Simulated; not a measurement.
**SrCl2: short molecular dynamics**

This session takes SrCl2 and sets out to follow short trajectories in a supercell.

Method: DFT PBE, scalar-relativistic, plane waves, PAW.

**1. The system as given**

Symmetry: Fm-3m, No. 225, cubic system. Conventional cell: a = 6.971 Å, b = 6.971 Å, c = 6.971 Å, α = 90.00°, β = 90.00°, γ = 90.00°. Sr (site symmetry m-3m) is surrounded by 8 Cl at 3.02 Å. Cl (site symmetry -43m) is surrounded by 4 Sr at 3.02 Å.

Coordinates:

```cif
data_structure
_symmetry_space_group_name_H-M 'Fm-3m'
_symmetry_Int_Tables_number 225
_cell_length_a 6.9710
_cell_length_b 6.9710
_cell_length_c 6.9710
_cell_angle_alpha 90.000
_cell_angle_beta 90.000
_cell_angle_gamma 90.000
_cell_volume 338.75
loop_
_atom_site_label
_atom_site_type_symbol
_atom_site_symmetry_multiplicity
_atom_site_Wyckoff_symbol
_atom_site_fract_x
_atom_site_fract_y
_atom_site_fract_z
_atom_site_occupancy
Sr1 Sr 4 a 0.00000 0.00000 0.00000 1
Cl1 Cl 8 c 0.75000 0.25000 0.75000 1
```

No relaxation comes first: the listed cell is the starting point.

**2. The perfect supercell on the trajectory's mesh**

The input, input.yaml:

```yaml
crystal:
  lattice:
    - [6.971, 3.4855, -3.4855]
    - [3.4855, 6.971, 3.4855]
    - [6.971, -3.4855, 3.4855]
  atoms:
    - { symbol: Sr, position: [0.5, 0.0, 0.5] }
    - { symbol: Sr, position: [0.8333333333, 0.3333333333, 0.5] }
    - { symbol: Sr, position: [0.0, 0.0, 0.0] }
    - { symbol: Sr, position: [0.3333333333, 0.3333333333, 0.0] }
    - { symbol: Sr, position: [0.6666666667, 0.6666666667, 0.0] }
    - { symbol: Sr, position: [0.1666666667, 0.6666666667, 0.5] }
    - { symbol: Cl, position: [0.4583333333, 0.3333333333, 0.625] }
    - { symbol: Cl, position: [0.7916666667, 0.6666666667, 0.625] }
    - { symbol: Cl, position: [0.9583333333, 0.3333333333, 0.125] }
    - { symbol: Cl, position: [0.2916666667, 0.6666666667, 0.125] }
    - { symbol: Cl, position: [0.625, 0.0, 0.125] }
    - { symbol: Cl, position: [0.125, 1.0, 0.625] }
    - { symbol: Cl, position: [0.375, 1.0, 0.875] }
    - { symbol: Cl, position: [0.7083333333, 0.3333333333, 0.875] }
    - { symbol: Cl, position: [0.875, 0.0, 0.375] }
    - { symbol: Cl, position: [0.2083333333, 0.3333333333, 0.375] }
    - { symbol: Cl, position: [0.5416666667, 0.6666666667, 0.375] }
    - { symbol: Cl, position: [0.0416666667, 0.6666666667, 0.875] }
  symmetry: { detect: false }
basis:
  ecutwfc: 420
kpoints:
  mp_grid: { grid: [2, 2, 1], shift: [0.5, 0.5, 0.0] }
hamiltonian:
  xc: pbe
scf:
  occupations: { method: gaussian, width: 0.1 }
output:
  forces: true
  stress: true
  eigenvalues: true
```

Started as:

```sh
> dft run input.yaml --threads 4 --pin off --max-ram 5120MiB --backend cpu --events-out ev --progress --plain --runs-dir out
```

The program printed:

```text
Warning: RAYON_NUM_THREADS=4 ignored (pool sized by the plan → 4); use --threads N
Engine: dft, x86_64-unknown-linux-gnu
Pseudopotentials: kind: paw
Pseudopotential: Sr, paw, valence charge 10, recommended cutoff 420 eV (normal), Sr.paw
Pseudopotential: Cl, paw, valence charge 7, recommended cutoff 420 eV (normal), Cl.paw
Functional definition: PBE
  parameter kappa = 0.804
  parameter beta = 0.06672455060314922
  exchange = pbe_x(kappa = kappa, mu = beta*pi^2/3)
  correlation = pbe_c(beta = beta)
Crystal: 18 atoms, lattice volume = 508.132 Å³
Basis set: ecut = 420 eV, 9971 PW (Γ), exchange–correlation on 120×120×120 points (8 copies of the dense FFT grid, shifted against one another)
Bands: 90, of which v1, the nominal top of the filled ones, is band 72 counted from 1 (71 counted from 0)
Symmetry: 1 space group operations
k-points: 2 of 4 (time reversal used)
Non-local potential: Sr, projectors of the file, l = 0: 3, l = 1: 2, l = 2: 2
Non-local potential: Cl, projectors of the file, l = 0: 2, l = 1: 2, l = 2: 2
PAW form: soft (Blöchl's): semilocal exchange-correlation on the pseudo side does not see the compensation charge
PAW one-centre angular grid: Sr, 110 points (default); XC on 64 Gauss nodes
PAW one-centre angular grid: Cl, 110 points (default); XC on 64 Gauss nodes
Initial density: superposition of atomic densities (neutral atoms: chi_scale 0, normalization atom), corrected by the library's trained network
Initial wavefunctions: pseudopotential atomic-orbital guess
Functional: x = pbe(κ = 0.804, μ = 0.2195149727645171), c = pbe(β = 0.06672455060314922)
SCF iter   1: F=—  HF=-34264.281253 eV  |F-HF|=—  |Δ(HF+E_count)|=         —  Δρ=5.54e-4  dr2=9.72e-4  ethr=1.77e-3  ⟨swp⟩=13.5  Hψ=1099  notcnv=0
preconditioner: auto → Resta (q_TF=auto, 2.211 Å⁻¹)  ε∞=2.9  [insulator: Δε(μ)=5.888 eV  Ē_g=13.803 eV  σ=0.100 eV  W_gap=1.00  n_scr=80 (ndim 8)  ℏωp=18.9 eV  f_vac=0.089  D(μ)=0.00/eV (n_scr^D=0)  ε∞_Penn≈2.9]
SCF iter   2: F=—  HF=-34264.287006 eV  |F-HF|=—  |Δ(HF+E_count)|=   5.75e-3  Δρ=2.75e-4  dr2=2.32e-4  ethr=6.75e-7  ⟨swp⟩=3.5  Hψ=491  notcnv=0
SCF iter   3: F=—  HF=-34264.287216 eV  |F-HF|=—  |Δ(HF+E_count)|=   2.10e-4  Δρ=1.05e-4  dr2=2.84e-5  ethr=1.61e-7  ⟨swp⟩=2.0  Hψ=252  notcnv=0
automatic band count: iteration 3 solves 83 bands in place of 90: the levels show a gap, and the empty bands left out lie too high to hold charge; the band table lists the bands solved (type scf.n_extra_bands for more)
SCF iter   4: F=—  HF=-34264.287648 eV  |F-HF|=—  |Δ(HF+E_count)|=   4.31e-4  Δρ=2.10e-5  dr2=2.23e-6  ethr=1.97e-8  ⟨swp⟩=2.0  Hψ=289  notcnv=0
SCF iter   5: F=—  HF=-34264.287665 eV  |F-HF|=—  |Δ(HF+E_count)|=   1.70e-5  Δρ=5.56e-6  dr2=2.80e-7  ethr=1.55e-9  ⟨swp⟩=2.0  Hψ=286  notcnv=0
SCF iter   6: F=-34264.287666 eV  HF=-34264.287666 eV  |F-HF|=1.01e-8  |Δ(HF+E_count)|=   1.01e-6  Δρ=1.29e-6  dr2=1.60e-8  ethr=6.94e-11  ⟨swp⟩=13.0  Hψ=813  notcnv=0
SCF 1 converged in 6 iterations: F = -34264.287666 eV  dr2 = 1.60e-8
SCF converged after 6 iterations
Free energy (F): -34264.287666 eV
Harris-Foulkes:  -34264.287666 eV  (|F-HF|=1.01e-8)
Internal energy: -34264.287666 eV  (E = F + TS)
E sigma→0 (E₀):  -34264.287666 eV
Fermi energy:    5.931880 eV
--- Per-component energies (eV) ---
  E_band       = -878.566076
  E_kinetic    = 3412.449099
  E_local      = -7083.636204  (includes V_loc(G=0)·N_el)
  E_nonlocal   = 1553.001980
  E_hartree    = 1947.712437
  E_xc         = -2334.681460
  E_vxc        = -2448.436884  (∫ρ·V_xc dr)
  E_paw        = -24080.255097  (= ΣΔE_a)
  E_vpaw       = -207.373229  (= ΣTr[D̂ρ^β])
  E_aug_tail   = 0.001076  (compensation charges beyond the density's cutoff)
  E_ewald      = -7678.879496
  E_smearing   = -0.000000  (= −TS)
  E_closure    = -0.000000  (closes the sum)
  Σ components = -34264.287666   (vs F -34264.287666, Δ=0.00e0)
--- Forces (eV/Å), atoms counted from 1 ---
  atom   1  Sr    -0.00000088     0.00000008     0.00000140
  atom   2  Sr    -0.00000143     0.00000076     0.00000082
  atom   3  Sr     0.00000061     0.00000018     0.00000141
  atom   4  Sr     0.00000175    -0.00000178     0.00000051
  atom   5  Sr     0.00000008    -0.00000046    -0.00000043
  atom   6  Sr    -0.00000177    -0.00000025    -0.00000135
  atom   7  Cl     0.01010310     0.02404634    -0.02398852
  atom   8  Cl     0.01010313     0.02404672    -0.02398827
  atom   9  Cl     0.01010301     0.02404660    -0.02398862
  atom  10  Cl     0.01010296     0.02404688    -0.02398833
  atom  11  Cl     0.01010335     0.02404649    -0.02398856
  atom  12  Cl     0.01010334     0.02404655    -0.02398853
  atom  13  Cl    -0.01010332    -0.02404669     0.02398844
  atom  14  Cl    -0.01010306    -0.02404677     0.02398836
  atom  15  Cl    -0.01010327    -0.02404671     0.02398841
  atom  16  Cl    -0.01010307    -0.02404667     0.02398841
  atom  17  Cl    -0.01010311    -0.02404640     0.02398866
  atom  18  Cl    -0.01010303    -0.02404643     0.02398856
  max |Σ_I F_I| component: 2.37e-6 eV/Å
--- Stress (GPa, compression-positive) ---
        1.021472       0.011471      -0.013115
        0.011471       1.127941      -0.077086
       -0.013115      -0.077086       1.131507
  P = ⅓ Tr σ = 1.0936 GPa (10.936 kbar)
--- Band table (eV) ---
  k-point 0: bands = ["-29.6962", "-29.6933", "-29.6933", "-29.6929", "-29.6927", "-29.6926", "-11.9662", "-11.9514", "-11.9508", "-11.9397", "-11.9320", "-11.8346", "-11.8279", "-11.8225", "-11.7844", "-11.7613", "-11.7580", "-11.7228", "-11.7214", "-11.7159", "-11.7124", "-11.7098", "-11.6986", "-11.6956", "-10.0624", "-9.7096", "-9.6427", "-9.6029", "-9.5624", "-9.5489", "-9.5111", "-9.4894", "-9.4817", "-9.4798", "-9.4260", "-9.3737", "0.6714", "0.7551", "0.9207", "0.9927", "1.0226", "1.0250", "1.0344", "1.0572", "1.0736", "1.1538", "1.1873", "1.1984", "1.2762", "1.5599", "1.6138", "1.6213", "1.6271", "1.7456", "1.9741", "2.0137", "2.1544", "2.1844", "2.1943", "2.2586", "2.3101", "2.4421", "2.4583", "2.5211", "2.6863", "2.7294", "2.7409", "2.7517", "2.7857", "2.7896", "2.8526", "2.9212", "8.9058", "9.2243", "9.2453", "9.3695", "9.3832", "9.3890", "9.3928", "9.5772", "9.9601", "9.9826", "10.0614"]
  k-point 1: bands = ["-29.6952", "-29.6939", "-29.6939", "-29.6929", "-29.6926", "-29.6926", "-12.0131", "-11.9513", "-11.9372", "-11.9284", "-11.9275", "-11.8530", "-11.8479", "-11.8376", "-11.7633", "-11.7483", "-11.7247", "-11.7201", "-11.7172", "-11.7131", "-11.7089", "-11.7084", "-11.7061", "-11.7031", "-9.8930", "-9.7717", "-9.7033", "-9.6131", "-9.5966", "-9.5655", "-9.4890", "-9.4752", "-9.4675", "-9.4522", "-9.4366", "-9.4333", "0.5139", "0.6553", "0.8316", "1.0933", "1.0945", "1.1000", "1.1112", "1.1464", "1.2711", "1.2863", "1.3389", "1.3601", "1.3792", "1.4635", "1.5577", "1.5754", "1.5961", "1.6440", "1.8244", "1.8830", "2.0588", "2.1175", "2.1767", "2.1941", "2.3529", "2.3697", "2.4038", "2.5428", "2.6442", "2.6869", "2.7165", "2.7334", "2.7501", "2.8254", "2.9642", "2.9898", "8.8740", "9.2252", "9.3430", "9.3624", "9.4140", "9.5984", "9.6031", "9.6996", "9.8330", "9.8836", "10.1444"]
```

It took 2.4 s on 4 threads of an x86-64 CPU, shared host; peak memory 0.8 GiB.

**3. Dynamics at 450 K**

38 steps of 6 fs with a Nosé–Hoover thermostat, velocities drawn for 450 K, at 1.01 times the reference volume.

Changes to input.yaml since step 2:

```diff
@@ -2,5 +2,5 @@
   lattice:
-    - [6.971, 3.4855, -3.4855]
-    - [3.4855, 6.971, 3.4855]
-    - [6.971, -3.4855, 3.4855]
+    - [6.9941596386, 3.4970798193, -3.4970798193]
+    - [3.4970798193, 6.9941596386, 3.4970798193]
+    - [6.9941596386, -3.4970798193, 3.4970798193]
   atoms:
@@ -24,3 +24,2 @@
     - { symbol: Cl, position: [0.0416666667, 0.6666666667, 0.875] }
-  symmetry: { detect: false }
 basis:
@@ -32,3 +31,5 @@
 scf:
-  occupations: { method: gaussian, width: 0.1 }
+  occupations: { method: fermi_dirac, width: 0.0388 }
+  lower_state_search: "off"
+  convergence: { dr2_threshold: 1.0e-07 }
 output:
@@ -36,2 +37,8 @@
   stress: true
-  eigenvalues: true
+md:
+  timestep: 6.0
+  n_steps: 38
+  ensemble: nvt_nose_hoover
+  temperature: 450.0
+  initial_velocities: maxwell_boltzmann
+  seed: 29267
```

Started as:

```sh
> dft run input.yaml --threads 4 --pin off --max-ram 5120MiB --backend cpu --events-out ev --progress --plain --runs-dir out
```

The program printed:

```text
Warning: md: disabling space-group detection — thermal motion breaks the input geometry's symmetry, so no spatial operation reduces the k-mesh or symmetrises the density; time reversal is kept, so that k and −k are solved as one point where they differ and the mesh holds both, and exact exchange and, on two spinor components, a DFT+U term hold to it where the run has them: on two components no moment then forms, and a state that bears one, which a typed moment (crystal.atoms[].spin; refused beside efield: under a hybrid functional) reaches, can lie lower, under hf by electronvolts; crystal.symmetry.detect: false (a key that needs symmetry detection or time reversal refuses this as the deck is read) with time_reversal: false beside it drops time reversal too
Warning: output.stress: scf.convergence.dr2_threshold = 1e-7 eV (the SCF's general default) is looser than the 1.8e-9 eV advised for a printed stress (1e-10 eV for each atom of the cell: 18). What an SCF threshold leaves in a stress goes as its square root, and in the free energy as the threshold itself, and one threshold admits the most on a small cell: of the crystals measured, under no hybrid functional and no lock of the moments, on runs that ended without the residual-converged pass, on stresses that held no estimate of that error, the worst erred by over 100 MPa in a component at 1e-7 eV an atom and by under 5 at 1e-10. Set scf.convergence.dr2_threshold to 1.8e-9 eV or tighter. The threshold is an SCF's pass mark: one that does not reach it within its budget of iterations ends unconverged, or closes short of it on a stop that the run arms, and scf.convergence.dr2_threshold's page says what that costs each kind of run
Warning: RAYON_NUM_THREADS=4 ignored (pool sized by the plan → 4); use --threads N
Engine: dft, x86_64-unknown-linux-gnu
Pseudopotentials: kind: paw
Pseudopotential: Sr, paw, valence charge 10, recommended cutoff 420 eV (normal), Sr.paw
Pseudopotential: Cl, paw, valence charge 7, recommended cutoff 420 eV (normal), Cl.paw
Functional definition: PBE
  parameter kappa = 0.804
  parameter beta = 0.06672455060314922
  exchange = pbe_x(kappa = kappa, mu = beta*pi^2/3)
  correlation = pbe_c(beta = beta)
Crystal: 18 atoms, lattice volume = 513.213 Å³
Basis set: ecut = 420 eV, 10039 PW (Γ), exchange–correlation on 120×120×120 points (8 copies of the dense FFT grid, shifted against one another)
Bands: 90, of which v1, the nominal top of the filled ones, is band 72 counted from 1 (71 counted from 0)
Symmetry: 1 space group operations
k-points: 2 of 4 (time reversal used)
Non-local potential: Sr, projectors of the file, l = 0: 3, l = 1: 2, l = 2: 2
Non-local potential: Cl, projectors of the file, l = 0: 2, l = 1: 2, l = 2: 2
PAW form: soft (Blöchl's): semilocal exchange-correlation on the pseudo side does not see the compensation charge
PAW one-centre angular grid: Sr, 110 points (default); XC on 64 Gauss nodes
PAW one-centre angular grid: Cl, 110 points (default); XC on 64 Gauss nodes
Initial density: superposition of atomic densities (neutral atoms: chi_scale 0, normalization atom), corrected by the library's trained network
Initial wavefunctions: pseudopotential atomic-orbital guess
Functional: x = pbe(κ = 0.804, μ = 0.2195149727645171), c = pbe(β = 0.06672455060314922)
SCF iter   1: F=—  HF=-34264.312644 eV  |F-HF|=—  |Δ(HF+E_count)|=         —  Δρ=5.40e-4  dr2=9.02e-4  ethr=1.77e-3  ⟨swp⟩=12.5  Hψ=1074  notcnv=0
preconditioner: auto → Resta (q_TF=auto, 2.208 Å⁻¹)  ε∞=2.9  [insulator: Δε(μ)=5.876 eV  Ē_g=13.777 eV  σ=0.039 eV  W_gap=1.00  n_scr=80 (ndim 8)  ℏωp=18.8 eV  f_vac=0.091  D(μ)=0.00/eV (n_scr^D=0)  ε∞_Penn≈2.9]
SCF iter   2: F=—  HF=-34264.315740 eV  |F-HF|=—  |Δ(HF+E_count)|=   3.10e-3  Δρ=2.65e-4  dr2=2.16e-4  ethr=6.26e-7  ⟨swp⟩=4.5  Hψ=533  notcnv=0  defer=5
SCF iter   3: F=—  HF=-34264.315984 eV  |F-HF|=—  |Δ(HF+E_count)|=   2.43e-4  Δρ=9.44e-5  dr2=2.35e-5  ethr=1.50e-7  ⟨swp⟩=2.0  Hψ=254  notcnv=0  defer=5
SCF iter   4: F=—  HF=-34264.316360 eV  |F-HF|=—  |Δ(HF+E_count)|=   3.77e-4  Δρ=2.10e-5  dr2=2.22e-6  ethr=1.63e-8  ⟨swp⟩=2.0  Hψ=289  notcnv=0  defer=5
SCF iter   5: F=—  HF=-34264.316377 eV  |F-HF|=—  |Δ(HF+E_count)|=   1.66e-5  Δρ=5.01e-6  dr2=2.33e-7  ethr=1.54e-9  ⟨swp⟩=2.0  Hψ=286  notcnv=0  defer=5
SCF iter   6: F=-34264.316378 eV  HF=-34264.316378 eV  |F-HF|=8.94e-9  |Δ(HF+E_count)|=   9.50e-7  Δρ=1.09e-6  dr2=1.16e-8  ethr=6.94e-11  ⟨swp⟩=5.0  Hψ=662  notcnv=0
SCF 1 converged in 6 iterations: F = -34264.316378 eV  dr2 = 1.16e-8
md step     0: t =     0.00 fs  T =   450.0 K  F+E_penalty+E_count = -34264.31637808 eV  E_kin = 0.988839 eV  conserved = -34263.32753909 eV  P_inst = 0.9380 GPa  (6 SCF iters)
Initial density: handed on by an earlier stage of this run
Initial wavefunctions: those handed on with the density
iter 1 solved again at ethr=7.07e-6 eV; its pass at ethr=3.10e-3 eV (dr2=1.02e-2 eV) is discarded
SCF iter   1: F=—  HF=-34264.290887 eV  |F-HF|=—  |Δ(HF+E_count)|=         —  Δρ=1.40e-3  dr2=1.26e-2  ethr=7.07e-6  ⟨swp⟩=3.5  Hψ=1213  notcnv=0
preconditioner: auto → Resta (q_TF=auto, 2.208 Å⁻¹)  ε∞=2.9  [insulator: Δε(μ)=5.864 eV  Ē_g=13.779 eV  σ=0.039 eV  W_gap=1.00  n_scr=80 (ndim 8)  ℏωp=18.8 eV  f_vac=0.091  D(μ)=0.00/eV (n_scr^D=0)  ε∞_Penn≈2.9]
SCF iter   2: F=—  HF=-34264.288345 eV  |F-HF|=—  |Δ(HF+E_count)|=   2.54e-3  Δρ=6.83e-4  dr2=2.37e-3  ethr=7.07e-6  ⟨swp⟩=2.5  Hψ=317  notcnv=0
SCF iter   3: F=—  HF=-34264.288118 eV  |F-HF|=—  |Δ(HF+E_count)|=   2.28e-4  Δρ=1.58e-4  dr2=1.24e-4  ethr=1.65e-6  ⟨swp⟩=3.0  Hψ=312  notcnv=0
SCF iter   4: F=—  HF=-34264.288185 eV  |F-HF|=—  |Δ(HF+E_count)|=   6.75e-5  Δρ=2.33e-5  dr2=3.38e-6  ethr=8.60e-8  ⟨swp⟩=3.0  Hψ=356  notcnv=0
SCF iter   5: F=—  HF=-34264.288387 eV  |F-HF|=—  |Δ(HF+E_count)|=   2.02e-4  Δρ=6.38e-6  dr2=2.84e-7  ethr=2.34e-9  ⟨swp⟩=2.0  Hψ=314  notcnv=0
SCF iter   6: F=-34264.288387 eV  HF=-34264.288387 eV  |F-HF|=2.70e-8  |Δ(HF+E_count)|=   3.96e-7  Δρ=1.44e-6  dr2=1.73e-8  ethr=6.94e-11  ⟨swp⟩=5.0  Hψ=647  notcnv=0
SCF 2 converged in 6 iterations: F = -34264.288387 eV  dr2 = 1.73e-8
md step     1: t =     6.00 fs  T =   437.4 K  F+E_penalty+E_count = -34264.28838701 eV  E_kin = 0.961195 eV  conserved = -34263.32721649 eV  P_inst = 0.9569 GPa  (6 SCF iters)
iter 1 solved again at ethr=6.66e-6 eV; its pass at ethr=3.10e-3 eV (dr2=9.59e-3 eV) is discarded
SCF iter   1: F=—  HF=-34264.216075 eV  |F-HF|=—  |Δ(HF+E_count)|=         —  Δρ=1.37e-3  dr2=1.21e-2  ethr=6.66e-6  ⟨swp⟩=3.5  Hψ=1214  notcnv=0
preconditioner: auto → Resta (q_TF=auto, 2.208 Å⁻¹)  ε∞=2.9  [insulator: Δε(μ)=5.842 eV  Ē_g=13.775 eV  σ=0.039 eV  W_gap=1.00  n_scr=80 (ndim 8)  ℏωp=18.8 eV  f_vac=0.091  D(μ)=0.00/eV (n_scr^D=0)  ε∞_Penn≈2.9]
SCF iter   2: F=—  HF=-34264.213572 eV  |F-HF|=—  |Δ(HF+E_count)|=   2.50e-3  Δρ=6.67e-4  dr2=2.28e-3  ethr=6.66e-6  ⟨swp⟩=2.5  Hψ=307  notcnv=0
SCF iter   3: F=—  HF=-34264.213374 eV  |F-HF|=—  |Δ(HF+E_count)|=   1.98e-4  Δρ=1.54e-4  dr2=1.19e-4  ethr=1.58e-6  ⟨swp⟩=3.0  Hψ=312  notcnv=0
SCF iter   4: F=—  HF=-34264.213408 eV  |F-HF|=—  |Δ(HF+E_count)|=   3.36e-5  Δρ=2.29e-5  dr2=3.30e-6  ethr=8.23e-8  ⟨swp⟩=3.0  Hψ=354  notcnv=0
SCF iter   5: F=—  HF=-34264.213599 eV  |F-HF|=—  |Δ(HF+E_count)|=   1.91e-4  Δρ=6.45e-6  dr2=2.88e-7  ethr=2.29e-9  ⟨swp⟩=2.0  Hψ=316  notcnv=0
```

[end of part 1 of 2]
